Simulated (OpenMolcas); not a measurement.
# Nb²⁺ among point charges: CASSCF and CASPT2 levels and susceptibility

How does a field of 6 point charges split the states of Nb²⁺, and what χT follows?

Method: state-averaged CASSCF and CASPT2, spin-orbit coupling by RASSI with atomic mean-field integrals. Code: OpenMolcas 26.06.

**1. Starting point**

* Species: Nb²⁺ (niobium, Z = 41, 39 electrons)
* Basis: ANO-RCC-VDZP [6s5p3d1f], 43 functions
* Scalar Hamiltonian: DKH2, point nucleus
* Inactive shells: 1s 2s 2p 3s 3p 3d 4s 4p
* Active space: 3 electrons in 5 orbitals (4d)
* Some configurations of this space: 4d³
* Orbitals: optimised for each spin and parity, averaged over all roots

Outer shells as boxes (Hund's rule):

4d3
```
4d [↑ ][↑ ][↑ ][  ][  ]
```

The ion sits among 6 point charges of -1 e arranged as a trigonal prism (D3h), 2.39 Å from the ion, with a polar angle of 46.2° against the regular 49.1°.

The work runs as a chain of OpenMolcas steps in one folder; each step below is one input file. The outputs are cut to the sections that carry results. Labels, J, g values, rates, χT and fits are worked out afterwards by a script from the matrices that RASSI stores.

**2. GATEWAY and SEWARD: basis and integrals**

Input file a.inp:

```
&GATEWAY
Coord
1

Nb 0.0 0.0 0.0
Basis=ANO-RCC-VDZP
Group=NoSym
NoMove
AngMom=0.0 0.0 0.0
AMFI
XField
6 Angstrom 0
1.723678 0.000000 1.655607 -1.000000
-0.861839 1.492749 1.655607 -1.000000
-0.861839 -1.492749 1.655607 -1.000000
1.723678 0.000000 -1.655607 -1.000000
-0.861839 1.492749 -1.655607 -1.000000
-0.861839 -1.492749 -1.655607 -1.000000
&SEWARD
```

Command:

```console
$ OMP_NUM_THREADS=1 MOLCAS_MEM=1689 MOLCAS_PROJECT=a pymolcas a.inp > a.log
```

Standard output:

```text
Basis set label: NB.ANO-RCC...6S5P3D1F.

      Electronic valence basis set:
      ------------------
      Associated Effective Charge  41.000000 au
      Associated Actual Charge     41.000000 au
      Nuclear Model: Point charge

      Shell  nPrim  nBasis  Cartesian Spherical Contaminant
         s      21       6        X
         p      18       5        X
         d      13       3                 X
         f       6       1                 X
                  Relativistic Douglas-Kroll-Hess integrals:
                    - DKH order of Hamiltonian: 2
                    - DKH order of Properties : 0
                  Atomic mean-field integrals
```

**3. Reference wave functions, quartets, 10 roots**

Input file a.inp:

```
&RASSCF
FileOrb=start.orb
Symmetry=1
Spin=4
nActEl=3 0 0
Inactive=18
Ras2=5
CIRoot=10 10 1
SDav=10
CIMx=300
Iter=120 100
PrWF=0.3
OrbListing=Nothing
MaxOrb=0
>>> COPY $Project.JobIph JOB001
```

Command:

```console
$ OMP_NUM_THREADS=1 MOLCAS_MEM=1689 MOLCAS_PROJECT=a pymolcas a.inp > a.log
```

start.orb holds the contracted functions of the basis, ordered by shell, or the orbitals of the step before.

Standard output (excerpt; [...] marks lines left out):

```text
[...]
      Number of active orbitals                  5
[...]
      Spin quantum number                      1.5
[...]
      Active orbitals                            5
[...]
      Number of CSFs                            10
      Number of root(s) required                10
[...]
      Convergence after 14 iterations
[...]
      Natural orbitals and occupation numbers for root  1
      sym 1:   0.964003   0.035997   0.964003   0.035997   1.000000
      Natural orbitals and occupation numbers for root  2
      sym 1:   0.792840   0.792840   1.000000   0.207160   0.207160
      Natural orbitals and occupation numbers for root  3
      sym 1:   0.792840   0.207160   0.207160   0.792840   1.000000
::    RASSCF root number  1 Total energy:  -3818.79312994
::    RASSCF root number  2 Total energy:  -3818.77415190
::    RASSCF root number  3 Total energy:  -3818.77415190
[...]
::    RASSCF root number  7 Total energy:  -3818.74652029
::    RASSCF root number  8 Total energy:  -3818.72899753
::    RASSCF root number  9 Total energy:  -3818.72899753
::    RASSCF root number 10 Total energy:  -3818.69332000
```

**4. CASSCF: doublets, 40 roots**

Input file a.inp:

```
&RASSCF
FileOrb=start.orb
Symmetry=1
Spin=2
nActEl=3 0 0
Inactive=18
Ras2=5
CIRoot=40 40 1
SDav=40
CIMx=300
Iter=120 100
PrWF=0.3
OrbListing=Nothing
MaxOrb=0
>>> COPY $Project.JobIph JOB002
```

Command:

```console
$ OMP_NUM_THREADS=1 MOLCAS_MEM=1689 MOLCAS_PROJECT=a pymolcas a.inp > a.log
```

Standard output (excerpt; [...] marks lines left out):

```text
[...]
      Number of active orbitals                  5
[...]
      Spin quantum number                      0.5
[...]
      Active orbitals                            5
[...]
      Number of CSFs                            40
      Number of root(s) required                40
[...]
      Convergence after 12 iterations
[...]
      Natural orbitals and occupation numbers for root  1
      sym 1:   1.276739   0.676444   0.046584   0.046409   0.953824
      Natural orbitals and occupation numbers for root  2
      sym 1:   1.279936   0.946772   0.046409   0.046584   0.680300
      Natural orbitals and occupation numbers for root  3
      sym 1:   0.952387   1.058050   0.011027   0.011391   0.967145
::    RASSCF root number  1 Total energy:  -3818.73951065
::    RASSCF root number  2 Total energy:  -3818.73951065
::    RASSCF root number  3 Total energy:  -3818.73614355
[...]
::    RASSCF root number 27 Total energy:  -3818.68388089
::    RASSCF root number 28 Total energy:  -3818.67438898
::    RASSCF root number 29 Total energy:  -3818.66117876
::    RASSCF root number 30 Total energy:  -3818.65915732
```

**5. State interaction with spin-orbit coupling**

Input file a.inp:

```
&RASSI
NrOfJobIphs=2 10 40
1 2 3 4 5 6 7 8 9 10
1 2 3 4 5 6 7 8 9 10 11 12 13 14 15 16 17 18 19 20 21 22 23 24 25 26 27
28 29 30 31 32 33 34 35 36 37 38 39 40
IphNames
JOB001
JOB002
EJob
SpinOrbit
DIPRint=1.0
SOCoupling=1000.0
Subsets=2
Property=9
'ANGMOM' 1 'ANGMOM' 2 'ANGMOM' 3 'MLTPL  1' 1 'MLTPL  1' 2 'MLTPL  1' 3
'AMFI' 1 'AMFI' 2 'AMFI' 3
SOProperty=3
'ANGMOM' 1 'ANGMOM' 2 'ANGMOM' 3
```

Command:

```console
$ OMP_NUM_THREADS=1 MOLCAS_MEM=1689 MOLCAS_PROJECT=a pymolcas a.inp > a.log
```

Standard output (excerpt; [...] marks lines left out):

```text
SPIN-FREE ENERGIES:
  (Shifted by EMIN (a.u.) =      -3818.7931299399)
 SF State       Relative EMIN(au)   Rel lowest level(eV)    D:o, cm**(-1)      L_eff
     1             0.0000000000        0.0000000000              0.0000         2.8
     2             0.0189780368        0.5164186890           4165.1976         2.9
     3             0.0189780378        0.5164187180           4165.1979         2.9
     4             0.0266999738        0.7265433002           5859.9669         2.9
     5             0.0269622530        0.7336802802           5917.5305         2.9
     6             0.0466096506        1.2683132057          10229.6359         2.9
     7             0.0466096506        1.2683132057          10229.6359         2.9
    11             0.0536192856        1.4590550905          11768.0729         3.5
    12             0.0536192856        1.4590550905          11768.0729         3.5
    13             0.0569863872        1.5506785917          12507.0663         4.3
[...]
Eigenvalues of complex Hamiltonian:
   -----------------------------------
  (Shifted by EMIN (a.u.) =      -3818.7931299399)
 SO State       Relative EMIN(au)   Rel lowest level(eV)    D:o, cm**(-1)     J-value
     1            -0.0009756829        0.0000000000              0.0000         2.8
     2            -0.0009756829        0.0000000000              0.0000         2.8
     3            -0.0004203590        0.0151111335            121.8795         2.8
     4            -0.0004203590        0.0151111335            121.8795         2.8
     5             0.0178254862        0.5116058734           4126.3797         3.0
     6             0.0178254862        0.5116058734           4126.3797         3.0
     7             0.0186493769        0.5340250807           4307.2028         3.5
     8             0.0186493769        0.5340250807           4307.2028         3.5
     9             0.0191128605        0.5466371141           4408.9257         3.2
    10             0.0191128605        0.5466371141           4408.9257         3.2
    11             0.0197348172        0.5635614168           4545.4294         2.8
[...]
```

These steps: 13 s of run time, 1 thread of Intel Xeon Platinum 8488C (Sapphire Rapids), shared host.

States without spin-orbit coupling:

```
state  degeneracy  E (cm-1)  free-ion L (%)
  4A2           1         0          F (92)
   4E           2      4165          F (97)
  4A1           1      5860         F (100)
  4A2           1      5918         F (100)
   4E           2     10230         F (100)
   2E           2     11768          G (65)
   2E           2     12507          G (51)
   4E           2     14075          P (97)
  2A1           1     14386          G (63)
  2A2           1     14828          G (95)
  2A1           1     15177          G (95)
   2E           2     15961          P (55)
   2E           2     16121          G (60)
   2E           2     16236          H (83)
  2A2           1     17936          P (59)
  2A1           1     19263          H (98)
  2A2           1     19410          H (98)
   2E           2     20296          H (77)
   2E           2     21120          H (59)
  4A2           1     21906          P (92)
   2E           2     22891          G (50)
   2E           2     23709          F (39)
   2E           2     23834          D (66)
  2A1           1     23977          D (64)
```

With spin-orbit coupling:

```tsv
E (cm-1)	Degeneracy	Label	2S+1	g
0.0	2	E1/2	4	1.99 3.06 3.06
121.9	2	E3/2	4	0.00 0.00 5.97
4126	2	E1/2	4	2.54 2.54 3.32
4307	2	E1/2	4	0.67 3.47 3.47
4409	2	E3/2	4	0.00 0.00 3.96
4545	2	E1/2	4	0.00 0.00 7.94
5191	2	E3/2	4	0.00 0.00 0.03
5759	2	E1/2	4	0.40 0.40 3.93
6310	2	E1/2	4	0.40 0.40 7.91
6833	2	E3/2	4	0.00 0.00 11.91
9906	2	E1/2	4	0.00 0.00 2.04
10288	2	E3/2	4	0.00 0.00 1.94
10606	2	E1/2	4	0.07 0.07 5.91
10846	2	E1/2	4	0.07 0.07 9.84
11807	2	E3/2	2	0.00 0.00 1.29
12067	2	E1/2	2	0.76 0.76 3.80
12585	2	E1/2	2	0.78 0.78 3.90
12648	2	E3/2	2	0.00 0.00 9.14
13798	2	E1/2	4	2.48 2.48 2.79
13960	2	E1/2	4	0.95 2.67 2.67
14205	2	E3/2	4	0.00 0.00 3.94
14518	2	E1/2	4	0.00 0.00 7.92
14519	2	E1/2	2	0.26 0.26 2.10
15121	2	E1/2	2	1.74 1.74 2.68
```

The table of states holds 24 of 33 computed; the rest, higher up, is left out. Principal g values are given for doublets only; a zero marks a field direction without first-order Zeeman splitting.

Powder χT (cm³ K/mol): 0.72 at 2 K, 0.73 at 5 K, 0.76 at 10 K, 0.81 at 20 K, 0.97 at 50 K, 1.16 at 100 K, 1.25 at 150 K, 1.32 at 200 K, 1.36 at 250 K, 1.40 at 300 K.

**6. CASPT2: IPEA 0.25, imaginary shift 0.1 (closed shells correlated: 4s 4p)**

Input file a.inp:

```
>>> COPY JOB001 $Project.JobIph
&CASPT2
Multistate=10 1 2 3 4 5 6 7 8 9 10
NoMult
Frozen=14
IPEA=0.25
Imaginary=0.1
MaxIter=60
WThr=0.0 0.3 0.05
PrWF=0.5
NoMix
>>> COPY JOB002 $Project.JobIph
&CASPT2
Multistate=40 1 2 3 4 5 6 7 8 9 10 11 12 13 14 15 16 17 18 19 20 21 22
23 24 25 26 27 28 29 30 31 32 33 34 35 36 37 38 39 40
NoMult
Frozen=14
IPEA=0.25
Imaginary=0.1
MaxIter=60
WThr=0.0 0.3 0.05
PrWF=0.5
NoMix
```

Command:

```console
$ OMP_NUM_THREADS=1 MOLCAS_MEM=1689 MOLCAS_PROJECT=a pymolcas a.inp > a.log
```

Standard output (excerpt; [...] marks lines left out):

```text
[...]
      Active orbitals                            5
[...]
      E2 (Variational):          -0.1989928460
      Total energy:           -3818.9921227859
[...]
::    CASPT2 Root  1     Total energy:  -3818.99212279
::    CASPT2 Root  2     Total energy:  -3818.97131337
[...]
::    CASPT2 Root 27     Total energy:  -3818.89042803
::    CASPT2 Root 28     Total energy:  -3818.88024237
::    CASPT2 Root 29     Total energy:  -3818.87551163
::    CASPT2 Root 30     Total energy:  -3818.87478962
```

This run: 4.6 s of run time, 1 thread of Intel Xeon Platinum 8488C (Sapphire Rapids), shared host.

SS-CASPT2: lowest energy less the reference's lowest, -0.1990 hartree; reference weights 0.925 to 0.950.

States without spin-orbit coupling:

```
state  degeneracy  E (cm-1)  free-ion L (%)
  4A2           1         0          F (92)
   4E           2      4567          F (97)
  4A1           1      6037         F (100)
  4A2           1      6046         F (100)
   2E           2      9760          G (65)
   2E           2     10531          G (51)
   4E           2     11265         F (100)
  2A1           1     11520          G (63)
   4E           2     12760          P (97)
  2A2           1     13412          G (95)
  2A1           1     13454          G (95)
   2E           2     13759          P (55)
  2A2           1     14297          P (59)
   2E           2     14829          G (60)
   2E           2     15590          H (83)
   2E           2     17663          H (77)
  2A1           1     18228          H (98)
  2A2           1     18296          H (98)
   2E           2     19030          H (59)
  4A2           1     21154          P (92)
   2E           2     21532          F (39)
   2E           2     22166          D (66)
  2A1           1     22319          D (64)
   2E           2     22565          G (50)
```

With spin-orbit coupling:

```json
{"E (cm-1)": "0", "Degeneracy": "2", "Label": "E1/2", "2S+1": "4", "g": "1.99 3.13 3.13"}
{"E (cm-1)": "120", "Degeneracy": "2", "Label": "E3/2", "2S+1": "4", "g": "0.00 0.00 5.98"}
{"E (cm-1)": "4520", "Degeneracy": "2", "Label": "E1/2", "2S+1": "4", "g": "2.44 2.44 3.39"}
{"E (cm-1)": "4690", "Degeneracy": "2", "Label": "E1/2", "2S+1": "4", "g": "0.60 3.30 3.30"}
{"E (cm-1)": "4790", "Degeneracy": "2", "Label": "E3/2", "2S+1": "4", "g": "0.00 0.00 3.91"}
{"E (cm-1)": "4920", "Degeneracy": "2", "Label": "E1/2", "2S+1": "4", "g": "0.00 0.00 7.92"}
{"E (cm-1)": "5330", "Degeneracy": "2", "Label": "E3/2", "2S+1": "4", "g": "0.00 0.00 0.02"}
{"E (cm-1)": "5910", "Degeneracy": "2", "Label": "E1/2", "2S+1": "4", "g": "0.07 0.07 3.96"}
{"E (cm-1)": "6450", "Degeneracy": "2", "Label": "E1/2", "2S+1": "4", "g": "0.07 0.07 7.93"}
{"E (cm-1)": "6950", "Degeneracy": "2", "Label": "E3/2", "2S+1": "4", "g": "0.00 0.00 11.88"}
{"E (cm-1)": "9790", "Degeneracy": "2", "Label": "E3/2", "2S+1": "2", "g": "0.00 0.00 1.36"}
{"E (cm-1)": "10080", "Degeneracy": "2", "Label": "E1/2", "2S+1": "2", "g": "0.70 0.70 3.82"}
{"E (cm-1)": "10600", "Degeneracy": "2", "Label": "E1/2", "2S+1": "2", "g": "0.80 0.80 3.94"}
{"E (cm-1)": "10730", "Degeneracy": "2", "Label": "E3/2", "2S+1": "2", "g": "0.00 0.00 9.27"}
{"E (cm-1)": "10870", "Degeneracy": "2", "Label": "E1/2", "2S+1": "4", "g": "0.01 0.01 1.94"}
{"E (cm-1)": "11330", "Degeneracy": "2", "Label": "E3/2", "2S+1": "4", "g": "0.00 0.00 1.93"}
{"E (cm-1)": "11540", "Degeneracy": "2", "Label": "E1/2", "2S+1": "2", "g": "0.99 0.99 2.00"}
{"E (cm-1)": "11580", "Degeneracy": "2", "Label": "E1/2", "2S+1": "4", "g": "0.05 0.05 5.83"}
{"E (cm-1)": "11770", "Degeneracy": "2", "Label": "E1/2", "2S+1": "4", "g": "0.01 0.01 9.60"}
{"E (cm-1)": "12430", "Degeneracy": "2", "Label": "E1/2", "2S+1": "4", "g": "0.60 2.06 2.06"}
{"E (cm-1)": "12620", "Degeneracy": "2", "Label": "E1/2", "2S+1": "4", "g": "2.10 2.10 3.20"}
{"E (cm-1)": "12810", "Degeneracy": "2", "Label": "E3/2", "2S+1": "4", "g": "0.00 0.00 3.95"}
{"E (cm-1)": "13190", "Degeneracy": "2", "Label": "E1/2", "2S+1": "4", "g": "0.00 0.00 7.88"}
{"E (cm-1)": "13670", "Degeneracy": "2", "Label": "E1/2", "2S+1": "2", "g": "0.24 0.24 4.05"}
```

Powder χT (cm³ K/mol): 0.75 at 2 K, 0.76 at 5 K, 0.79 at 10 K, 0.85 at 20 K, 1.01 at 50 K, 1.20 at 100 K, 1.29 at 150 K, 1.35 at 200 K, 1.39 at 250 K, 1.43 at 300 K.

**7. The methods side by side**

A. CASSCF
B. SS-CASPT2, IPEA 0.25, imaginary shift 0.1 (closed shells correlated: 4s 4p)

```
method  ground state  first state of that spin (cm-1)  first gap with spin-orbit (cm-1)  χT at 300 K
     A           4A2                          4E 4165                             121.9         1.40
     B           4A2                          4E 4567                             122.1         1.43
```

**8. Summary of results**

```
                                            quantity                                                                        value
                                              method  SS-CASPT2, IPEA 0.25, imaginary shift 0.1 (closed shells correlated: 4s 4p)
                              spin-free ground state                                              4A2, 1-fold in its orbital part
first state of the same spin within the active space                                                              4E at 4570 cm⁻¹
                                        lowest level                                            2-fold E1/2, g = 1.99, 3.13, 3.13
                                          next level                                                                   122.1 cm⁻¹
                                         χT at 300 K                                                               1.43 cm³ K/mol
                           effective moment at 300 K                                                                      3.38 μB
```

Cost by method:

```
                                              method  time of its own steps  time with the reference
                                           A. CASSCF                   13 s                     13 s
B. SS-CASPT2, IPEA 0.25, imaginary shift 0.1, +4s 4p                  4.6 s                     17 s
```

Times are of one thread on a shared host.

What this shows: The spin-free ground state (4A2) comes to 92 % from free-ion F terms and keeps the highest spin of the shell. χT at 300 K is 1.43, against 1.88 cm³ K/mol for the spin alone, so orbital moment, zero-field splitting or mixing of spin states lowers it. CASPT2 does not keep the components of a term degenerate, and the means are used. Point charges leave out covalency, so the field and the spin state can differ from those of real complexes. This is an electrostatic model: the charges have no orbitals.
